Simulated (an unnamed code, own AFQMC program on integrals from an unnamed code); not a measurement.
**SiGeH₂ (singlet): quantum Monte Carlo beside coupled cluster at distance Ge2–H4 = 5.331 Å, cc-pVDZ**

Aim: compute SiGeH₂ (singlet) with auxiliary-field quantum Monte Carlo on the same integrals as coupled cluster, and set the energies side by side.

Computed with the unnamed code, Gaussian basis, and an in-house AFQMC program on its integrals; all values are calculated. Level: cc-pVDZ, frozen cores.

To be run: PBE (unrestricted); r2SCAN (unrestricted); PBE0 (unrestricted); B3LYP (unrestricted); wB97M-V (unrestricted); B2PLYP (unrestricted); CCSD(T) on RHF; CCSDT(Q) on RHF; Phaseless AFQMC, CISD trial on RHF; UHF; CCSD(T) on UHF; CCSDT(Q) on UHF; Phaseless AFQMC, CISD trial on UHF.

4 further runs of the same task are left out: 4 that didn't finish.

### Step 1. What is computed

The geometry derives from a PBE0/def2-TZVP stationary point (not a proven minimum). One bond is set to the value named and the two fragments are kept rigid. No spin-orbit coupling is included. The filled d shell of Ge may be among the frozen orbitals whatever the setting's name suggests; the logs give the count.

4 atoms, charge 0, spin multiplicity 1.

Atoms are counted from 1 here; the program's logs count them from 0.

Bond lengths: Si1–Ge2 2.151 Å, Si1–H3 1.691 Å, Ge2–H3 1.746 Å. Angles: Ge2–Si1–H3 52.4°, Si1–Ge2–H3 50.1°, Si1–H3–Ge2 77.4°.

Coordinates:

```
Si    0.0000   -0.0165    1.6010
Ge    0.0000   -0.0365   -0.5496
H     0.0000    1.3140    0.5576
H     0.0000    1.7762   -5.5629
```

### Step 2. PBE (unrestricted)

in.yaml reads:

```yaml
crystal:
  periodic: [false, false, false]
  atoms:
    - {symbol: Si, position_ang: [0.000000, -0.016549, 1.601026]}
    - {symbol: Ge, position_ang: [0.000000, -0.036481, -0.549567]}
    - {symbol: H, position_ang: [0.000000, 1.314004, 0.557560]}
    - {symbol: H, position_ang: [0.000000, 1.776179, -5.562931]}
basis:
  gaussian: {orbitals: cc-pVDZ}
magnetization: {spin_polarized: true, initial_magnetization: 0}
hamiltonian: {xc: {name: PBE}}
output: {orbitals: {seedname: orbitals}}
```

Command:

```bash
$ dft run in.yaml --threads 1 --pin off --events-out ev --progress --plain --max-ram 1382MiB
```

The log of the run:

```text
Functional definition: PBE
  name "PBE"
  cite "Perdew, Burke & Ernzerhof, Phys. Rev. Lett. 77, 3865 (1996) doi:10.1103/PhysRevLett.77.3865"
  parent pbe
  parameter kappa = 0.804
  parameter beta = 0.06672455060314922
  exchange = pbe_x(kappa = kappa, mu = beta*pi^2/3)
  correlation = pbe_c(beta = beta)
599 factors; integrals over basis functions are off by at most 1.3e-3 eV
mean field evaluation 1: about -64403.1791 eV, gradient 1.7e1 eV
mean field evaluation 2: about -64397.4895 eV, gradient 1.7e1 eV
mean field evaluation 4: about -64400.1234 eV, gradient 1.5e1 eV
mean field evaluation 8: about -64405.6597 eV, gradient 1.3e1 eV
mean field evaluation 16: about -64408.7502 eV, gradient 1.2e0 eV
mean field evaluation 32: about -64409.8417 eV, gradient 5.7e-4 eV
mean field evaluation 64: about -64409.8417 eV, gradient 7.7e-3 eV
mean field evaluation 96: about -64409.8409 eV, gradient 1.8e-1 eV
mean field evaluation 128: about -64409.8321 eV, gradient 7.8e-1 eV
mean field -64409.84168710 eV, -2367.0180234423 hartree, gradient 2.7e-6 eV, S^2 1.004347; 11 other end points of the search recorded, 0 dependent functions left out
reference -64409.84172884 eV, -2367.0180249760 hartree; 24, 24 occupied and 31, 31 virtual orbitals, 599 factors
Total energy: -64409.84172884 eV, -2367.0180249760 hartree
```

Run time: 10 s. Hardware: 1 thread of Arm Neoverse V2, shared host.

From the report: ⟨S²⟩ of the determinant 1.004 (pure singlet: 0.00). The determinant is far from a pure spin state, so its energy mixes those of several spin states (harmless only where they are near-degenerate, as at dissociation).

### Step 3. r2SCAN (unrestricted)

in.yaml, as its differences from that of step 2:

```diff
@@ -10,3 +10,2 @@
 magnetization: {spin_polarized: true, initial_magnetization: 0}
-hamiltonian: {xc: {name: PBE}}
-output: {orbitals: {seedname: orbitals}}
+hamiltonian: {xc: {name: r2SCAN}}
```

Same command.

The log of the run, cut to the lines that bear on the results:

```text
Functional definition: r2SCAN
  name "r2SCAN"
  cite "Furness, Kaplan, Ning, Perdew & Sun, J. Phys. Chem. Lett. 11, 8208 (2020) doi:10.1021/acs.jpclett.0c02405"
  cite "Furness, Kaplan, Ning, Perdew & Sun, J. Phys. Chem. Lett. 11, 9248 (2020) doi:10.1021/acs.jpclett.0c03077"
  parent r2scan
[...]
599 factors; integrals over basis functions are off by at most 1.3e-3 eV
[...]
mean field -64421.23725158 eV, -2367.4368027128 hartree, gradient 2.0e-6 eV, S^2 1.010975; 11 other end points of the search recorded, 0 dependent functions left out
reference -64421.23726523 eV, -2367.4368032142 hartree; 24, 24 occupied and 31, 31 virtual orbitals, 599 factors
Total energy: -64421.23726523 eV, -2367.4368032142 hartree
```

Wall time 24 s (1 thread of Arm Neoverse V2, shared host).

From the report: ⟨S²⟩ of the determinant 1.011 (pure singlet: 0.00). The determinant is far from a pure spin state, so its energy mixes those of several spin states (harmless only where they are near-degenerate, as at dissociation).

### Step 4. PBE0 (unrestricted)

in.yaml, as its differences from that of step 3:

```diff
@@ -10,2 +10,3 @@
 magnetization: {spin_polarized: true, initial_magnetization: 0}
-hamiltonian: {xc: {name: r2SCAN}}
+hamiltonian: {xc: {name: PBE0}}
+output: {orbitals: {seedname: orbitals}}
```

Same command.

The log of the run, cut to the lines that bear on the results:

```text
Functional definition: PBE0
  name "PBE0"
  cite "Adamo & Barone, J. Chem. Phys. 110, 6158 (1999) doi:10.1063/1.478522"
  cite "Perdew, Burke & Ernzerhof, Phys. Rev. Lett. 77, 3865 (1996) doi:10.1103/PhysRevLett.77.3865"
  parent pbe
[...]
599 factors; integrals over basis functions are off by at most 1.3e-3 eV
[...]
mean field -64411.89787912 eV, -2367.0935871053 hartree, gradient 3.9e-6 eV, S^2 1.009497; 8 other end points of the search recorded, 0 dependent functions left out
reference -64411.89791026 eV, -2367.0935882496 hartree; 24, 24 occupied and 31, 31 virtual orbitals, 599 factors
Total energy: -64411.89791026 eV, -2367.0935882496 hartree
```

It took 14 s on 1 thread of Arm Neoverse V2, shared host.

From the report: ⟨S²⟩ of the determinant 1.009 (pure singlet: 0.00). The determinant is far from a pure spin state, so its energy mixes those of several spin states (harmless only where they are near-degenerate, as at dissociation).

### Step 5. B3LYP (unrestricted)

in.yaml, as its differences from that of step 4:

```diff
@@ -10,3 +10,2 @@
 magnetization: {spin_polarized: true, initial_magnetization: 0}
-hamiltonian: {xc: {name: PBE0}}
-output: {orbitals: {seedname: orbitals}}
+hamiltonian: {xc: {name: B3LYP}}
```

The command is unchanged.

The log of the run, cut to the lines that bear on the results:

```text
Functional definition: B3LYP
  name "B3LYP"
  cite "Stephens, Devlin, Chabalowski & Frisch, J. Phys. Chem. 98, 11623 (1994) doi:10.1021/j100096a001"
  cite "Becke, Phys. Rev. A 38, 3098 (1988) doi:10.1103/PhysRevA.38.3098"
  cite "Lee, Yang & Parr, Phys. Rev. B 37, 785 (1988) doi:10.1103/PhysRevB.37.785"
  cite "Vosko, Wilk & Nusair, Can. J. Phys. 58, 1200 (1980) doi:10.1139/p80-159"
[...]
599 factors; integrals over basis functions are off by at most 1.3e-3 eV
[...]
mean field -64424.13922601 eV, -2367.5434483059 hartree, gradient 4.7e-6 eV, S^2 1.005954; 11 other end points of the search recorded, 0 dependent functions left out
reference -64424.13951092 eV, -2367.5434587761 hartree; 24, 24 occupied and 31, 31 virtual orbitals, 599 factors
Total energy: -64424.13951092 eV, -2367.5434587761 hartree
```

Run time: 14 s. Hardware: 1 thread of Arm Neoverse V2, shared host.

From the report: ⟨S²⟩ of the determinant 1.006 (pure singlet: 0.00). The determinant is far from a pure spin state, so its energy mixes those of several spin states (harmless only where they are near-degenerate, as at dissociation).

### Step 6. wB97M-V (unrestricted)

in.yaml, as its differences from that of step 5:

```diff
@@ -10,2 +10,3 @@
 magnetization: {spin_polarized: true, initial_magnetization: 0}
-hamiltonian: {xc: {name: B3LYP}}
+hamiltonian: {xc: {name: wB97M-V}}
+output: {orbitals: {seedname: orbitals}}
```

The command is unchanged.

The log of the run, cut to the lines that bear on the results:

```text
Functional definition: wB97M-V
  name "wB97M-V"
  cite "Mardirossian & Head-Gordon, J. Chem. Phys. 144, 214110 (2016) doi:10.1063/1.4952647"
  cite "Becke, J. Chem. Phys. 107, 8554 (1997) doi:10.1063/1.475007"
  cite "Vydrov & Van Voorhis, J. Chem. Phys. 133, 244103 (2010) doi:10.1063/1.3521275"
  # Of w^i u^j: cxij and so on, Table III.
[...]
  gx(w, u) = 1 - cx + cx01*u + cx10*w
  gss(w, u) = css00 + css04*u^4 + css10*w + css20*w^2 + css43*w^4*u^3
  gos(w, u) = cos00 + cos10*w + (cos20 + cos21*u)*w^2 + (cos60 + cos61*u)*w^6
[...]
      + integral(e_c_pw_mod_opposite_spin*gos(b97_w_opposite, b97_u_opposite)) + vv10(b, c)
599 factors; integrals over basis functions are off by at most 1.3e-3 eV
182 factors; integrals over basis functions are off by at most 1.2e-4 eV
[...]
mean field -64418.38345888 eV, -2367.3319277653 hartree, gradient 3.0e-6 eV, S^2 1.005859; 9 other end points of the search recorded, 0 dependent functions left out
reference -64418.38350046 eV, -2367.3319292932 hartree; 24, 24 occupied and 31, 31 virtual orbitals, 599 factors
Total energy: -64418.38350046 eV, -2367.3319292932 hartree
```

Wall time 64 s (1 thread of Arm Neoverse V2, shared host); peak memory 0.26 GiB.

From the report: ⟨S²⟩ of the determinant 1.006 (pure singlet: 0.00). The determinant is far from a pure spin state, so its energy mixes those of several spin states (harmless only where they are near-degenerate, as at dissociation).

### Step 7. B2PLYP (unrestricted)

in.yaml, as its differences from that of step 6:

```diff
@@ -10,3 +10,3 @@
 magnetization: {spin_polarized: true, initial_magnetization: 0}
-hamiltonian: {xc: {name: wB97M-V}}
-output: {orbitals: {seedname: orbitals}}
+hamiltonian: {xc: {name: B2PLYP}}
+correlation: {electrons: outside_noble_gas}
```

The command is unchanged.

The log of the run, cut to the lines that bear on the results:

```text
Functional definition: B2PLYP
  name "B2PLYP"
  cite "Grimme, J. Chem. Phys. 124, 034108 (2006) doi:10.1063/1.2148954"
  cite "Becke, Phys. Rev. A 38, 3098 (1988) doi:10.1103/PhysRevA.38.3098"
  cite "Lee, Yang & Parr, Phys. Rev. B 37, 785 (1988) doi:10.1103/PhysRevB.37.785"
[...]
599 factors; integrals over basis functions are off by at most 1.3e-3 eV
[...]
mean field -64405.88774461 eV, -2366.8727187358 hartree, gradient 2.2e-6 eV, S^2 1.017734; 10 other end points of the search recorded, 0 dependent functions left out
19 core orbitals not correlated: weight in the atoms' cores, before any rotation towards them, 0.999 or more for the frozen orbitals, at most 0.001 for the correlated occupied ones
reference -64405.88792328 eV, -2366.8727253016 hartree; 5, 5 occupied and 31, 31 virtual orbitals, 599 factors
second order -5.39601274 eV of doubles, -0.00000000 eV of singles
Total energy: -64407.34484672 eV, -2366.9262662505 hartree
```

Run time: 16 s. Hardware: 1 thread of Arm Neoverse V2, shared host.

From the report: ⟨S²⟩ of the determinant 1.018 (pure singlet: 0.00). The determinant is far from a pure spin state, so its energy mixes those of several spin states (harmless only where they are near-degenerate, as at dissociation).

### Step 8. CCSD(T) on RHF

in.yaml, as its differences from that of step 7:

```diff
@@ -9,4 +9,3 @@
   gaussian: {orbitals: cc-pVDZ}
-magnetization: {spin_polarized: true, initial_magnetization: 0}
-hamiltonian: {xc: {name: B2PLYP}}
-correlation: {electrons: outside_noble_gas}
+magnetization: {spin_polarized: false}
+correlation: {method: ccsd_t, electrons: outside_noble_gas, hamiltonian_folder: ham}
```

Launched as before.

The log of the run, cut to the lines that bear on the results:

```text
Functional definition: HF
  name "HF"
  cite "Fock, Z. Phys. 61, 126 (1930) doi:10.1007/BF01340294"
  parent pbe
[...]
599 factors; integrals over basis functions are off by at most 1.3e-3 eV
[...]
mean field -64357.26657494 eV, -2365.0859237069 hartree, gradient 2.0e-6 eV, S^2 0.000000; 11 other end points of the search recorded, 0 dependent functions left out; unrestricted orbitals would lower it
[...]
determinant -64357.26657494 eV, -2365.0859237069 hartree, with singles and doubles -64365.43230540 eV, -2365.3860087665 hartree
determinant -64357.10302650 eV, -2365.0799134127 hartree, with singles and doubles -64365.54556519 eV, -2365.3901709870 hartree
determinant -64356.87022508 eV, -2365.0713581185 hartree, with singles and doubles -64365.44747187 eV, -2365.3865661238 hartree
determinant -64355.33253551 eV, -2365.0148490689 hartree, with no singles and doubles
[...]
determinant -64357.10302650 eV, -2365.0799134127 hartree, with singles and doubles -64366.40529459 eV, -2365.4217654598 hartree
determinant -64356.87022508 eV, -2365.0713581185 hartree, with singles and doubles -64366.38518670 eV, -2365.4210265083 hartree
[...]
unrestricted determinant -64362.03762608 eV, -2365.2612566025 hartree, S^2 1.0086
19 core orbitals not correlated: weight in the atoms' cores, before any rotation towards them, 1.000 or more for the frozen orbitals, at most 0.000 for the correlated occupied ones
reference -64357.10302650 eV, -2365.0799134127 hartree; 5, 5 occupied and 31, 31 virtual orbitals, 599 factors
second order -8.84956065 eV of doubles, -0.00000000 eV of singles
cycle   1  -6.10790482 eV  change    -1.9e0 eV  update   1.8e-1
[...]
cycle  21  -9.30227111 eV  change    1.4e-6 eV  update   1.7e-6
perturbative correction -1.44960543 eV, -0.0532720169 hartree
WARN: the results are in doubt because among natural orbitals full CI differs from the method by +0.136 eV
Total energy: -64367.85490304 eV, -2365.4750375876 hartree
In doubt: among natural orbitals full CI differs from the method by +0.136 eV
```

It took 14 s on 1 thread of Arm Neoverse V2, shared host.

From the report: correlation -10.7519 eV; T1 0.061; largest double amplitude 0.89. The program marks this result as in doubt; its last lines say why.

This run also writes the integrals to the folder ham.

### Step 9. CCSDT(Q) on RHF

in.yaml, as its differences from that of step 8:

```diff
@@ -10,2 +10,2 @@
 magnetization: {spin_polarized: false}
-correlation: {method: ccsd_t, electrons: outside_noble_gas, hamiltonian_folder: ham}
+correlation: {method: ccsdt_q, electrons: outside_noble_gas}
```

Same command.

The log of the run, cut to the lines that bear on the results:

```text
Functional definition: HF
  name "HF"
  cite "Fock, Z. Phys. 61, 126 (1930) doi:10.1007/BF01340294"
  parent pbe
[...]
1053 factors; integrals over basis functions are off by at most 1.7e-7 eV
[...]
mean field -64357.26666281 eV, -2365.0859269362 hartree, gradient 1.4e-6 eV, S^2 0.000000; 10 other end points of the search recorded, 0 dependent functions left out; unrestricted orbitals would lower it
determinant -64357.26666281 eV, -2365.0859269362 hartree, with singles and doubles -64365.43240086 eV, -2365.3860122745 hartree
determinant -64357.10308983 eV, -2365.0799157400 hartree, with singles and doubles -64365.54565087 eV, -2365.3901741357 hartree
determinant -64356.87029700 eV, -2365.0713607613 hartree, with singles and doubles -64365.44756051 eV, -2365.3865693814 hartree
determinant -64355.33261376 eV, -2365.0148519443 hartree, with no singles and doubles
determinant -64357.26666281 eV, -2365.0859269362 hartree, with singles and doubles -64366.36394409 eV, -2365.4202458569 hartree
determinant -64357.10308983 eV, -2365.0799157400 hartree, with singles and doubles -64366.40538594 eV, -2365.4217688169 hartree
determinant -64356.87029700 eV, -2365.0713607613 hartree, with singles and doubles -64366.38527588 eV, -2365.4210297858 hartree
[...]
unrestricted determinant -64362.03772214 eV, -2365.2612601325 hartree, S^2 1.0086
19 core orbitals not correlated: weight in the atoms' cores, before any rotation towards them, 1.000 or more for the frozen orbitals, at most 0.000 for the correlated occupied ones
reference -64357.10308983 eV, -2365.0799157400 hartree; 5, 5 occupied and 31, 31 virtual orbitals, 1053 factors
second order -8.84973481 eV of doubles, -0.00000000 eV of singles
cycle   1  -6.10793562 eV  change    -1.9e0 eV  update   1.8e-1
[...]
cycle  30  -10.19476096 eV  change    1.6e-7 eV  update   1.6e-7
perturbative correction -0.12244707 eV, -0.0044998467 hartree
WARN: these amplitudes may be one of several solutions (largest doubles amplitude 1.00, level shift 10.13 eV)
Total energy: -64367.42029786 eV, -2365.4590661419 hartree
```

Run time: 24 s. Hardware: 1 thread of Arm Neoverse V2, shared host.

From the report: correlation -10.3172 eV; T1 0.061; largest double amplitude 1.00. The report flags that the cluster equations may have other roots.

### Step 10. Phaseless AFQMC, CISD trial on RHF

It reads the integrals that the CCSD(T) run on this determinant wrote.

Command:

```bash
$ afqmc ham --method phaseless --trial cisd --walkers 60 --populations 1 --least-time 40 --time-step 0.005 --steps-per-block 50 --equilibration-blocks 40 --max-blocks 300 --target-error 0.00076 --factor-cut 1e-05 --seed 3381 --release-times 0.24,0.51,0.99,1.62,2.4 --release-step 0.03 --release-every 4 --taylor-order 6
```

The log of the run:

```text
orbitals 36  electrons 5 5  factors 260 of 599
reference energy -2365.07991341 Eh
CCSD correlation -0.34185176 Eh in 18 cycles, weight of the determinant in the CISD state 0.4933
energy of the start -2365.421765 Eh
 block  time / (1/Eh)  mean weight  energy / Eh
     1     0.250  0.9994  -2365.412560
     2     0.500  0.9985  -2365.410289
     3     0.750  0.9995  -2365.412101
     4     1.000  0.9999  -2365.413375
     5     1.250  1.0015  -2365.417104
     6     1.500  1.0008  -2365.422498
     7     1.750  1.0004  -2365.423203
     8     2.000  0.9988  -2365.428518
     9     2.250  1.0009  -2365.428925
    10     2.500  1.0003  -2365.437706
    17     4.250  0.9993  -2365.426545
    25     6.250  0.9991  -2365.443168
    33     8.250  1.0003  -2365.445003
    41    10.250  1.0000  -2365.456293
    49    12.250  1.0019  -2365.444078
    57    14.250  0.9995  -2365.440278
    65    16.250  0.9989  -2365.428297
    73    18.250  1.0004  -2365.433824
    81    20.250  0.9976  -2365.439330
    89    22.250  0.9982  -2365.438198
    97    24.250  1.0009  -2365.445390
   105    26.250  1.0025  -2365.445260
   113    28.250  0.9985  -2365.424160
   121    30.250  0.9987  -2365.440233
   129    32.250  1.0006  -2365.417864
   137    34.250  1.0006  -2365.441789
   145    36.250  0.9996  -2365.472224
   153    38.250  1.0001  -2365.433241
   161    40.250  1.0008  -2365.460702
   169    42.250  0.9999  -2365.455684
   177    44.250  1.0010  -2365.447782
   185    46.250  1.0008  -2365.449742
   193    48.250  1.0018  -2365.408931
   201    50.250  1.0005  -2365.417519
   209    52.250  1.0001  -2365.450442
   217    54.250  0.9995  -2365.443832
   225    56.250  0.9996  -2365.426635
   233    58.250  0.9999  -2365.427360
   241    60.250  0.9996  -2365.453048
   249    62.250  1.0011  -2365.436931
   257    64.250  1.0012  -2365.432452
   265    66.250  0.9999  -2365.433341
   273    68.250  0.9997  -2365.430826
   281    70.250  1.0008  -2365.451860
   289    72.250  0.9988  -2365.421577
   297    74.250  0.9997  -2365.444065
   305    76.250  0.9984  -2365.435948
   313    78.250  1.0011  -2365.477178
   321    80.250  1.0017  -2365.447248
   329    82.250  1.0006  -2365.441358
   337    84.250  1.0002  -2365.431713
blocks merged  error / Eh  count
     1  0.000932  300
     2  0.001159  150
     4  0.001377  75
     8  0.001638  37
    16  0.001647  18
    32  0.001830  9
released: time / (1/Eh)  energy / Eh  error  mean overlap
  0.24  -2365.445051  0.002157  0.9936
  0.51  -2365.444758  0.001632  0.9953
  0.99  -2365.445225  0.001775  1.0045
  1.62  -2365.454431  0.003294  0.9898
  2.40  -2365.455761  0.002683  0.9823
energy -2365.442163 +/- 0.001647 Eh
```

Energy -64366.9603 ± 0.0448 eV. Caveats: constraint bias not in the error; error above the target; large difference.

### Step 11. UHF

in.yaml, as its differences from that of step 9:

```diff
@@ -9,3 +9,4 @@
   gaussian: {orbitals: cc-pVDZ}
-magnetization: {spin_polarized: false}
-correlation: {method: ccsdt_q, electrons: outside_noble_gas}
+magnetization: {spin_polarized: true, initial_magnetization: 0}
+hamiltonian: {xc: hf}
+output: {orbitals: {seedname: orbitals}}
```

Command:

```bash
$ dft run in.yaml --threads 1 --pin off --events-out ev --progress --plain --max-ram 1382MiB
```

The log of the run, cut to the lines that bear on the results:

```text
Functional definition: HF
  name "HF"
  cite "Fock, Z. Phys. 61, 126 (1930) doi:10.1007/BF01340294"
  parent pbe
[...]
599 factors; integrals over basis functions are off by at most 1.3e-3 eV
[...]
mean field -64362.03762610 eV, -2365.2612566030 hartree, gradient 4.5e-6 eV, S^2 1.008590; 10 other end points of the search recorded, 0 dependent functions left out
reference -64362.03762610 eV, -2365.2612566030 hartree; 24, 24 occupied and 31, 31 virtual orbitals, 599 factors
Total energy: -64362.03762610 eV, -2365.2612566030 hartree
```

Wall time 6.5 s (1 thread of Arm Neoverse V2, shared host).

From the report: ⟨S²⟩ of the determinant 1.009 (pure singlet: 0.00). The determinant is far from a pure spin state, so its energy mixes those of several spin states (harmless only where they are near-degenerate, as at dissociation).

[end of part 1 of 2]
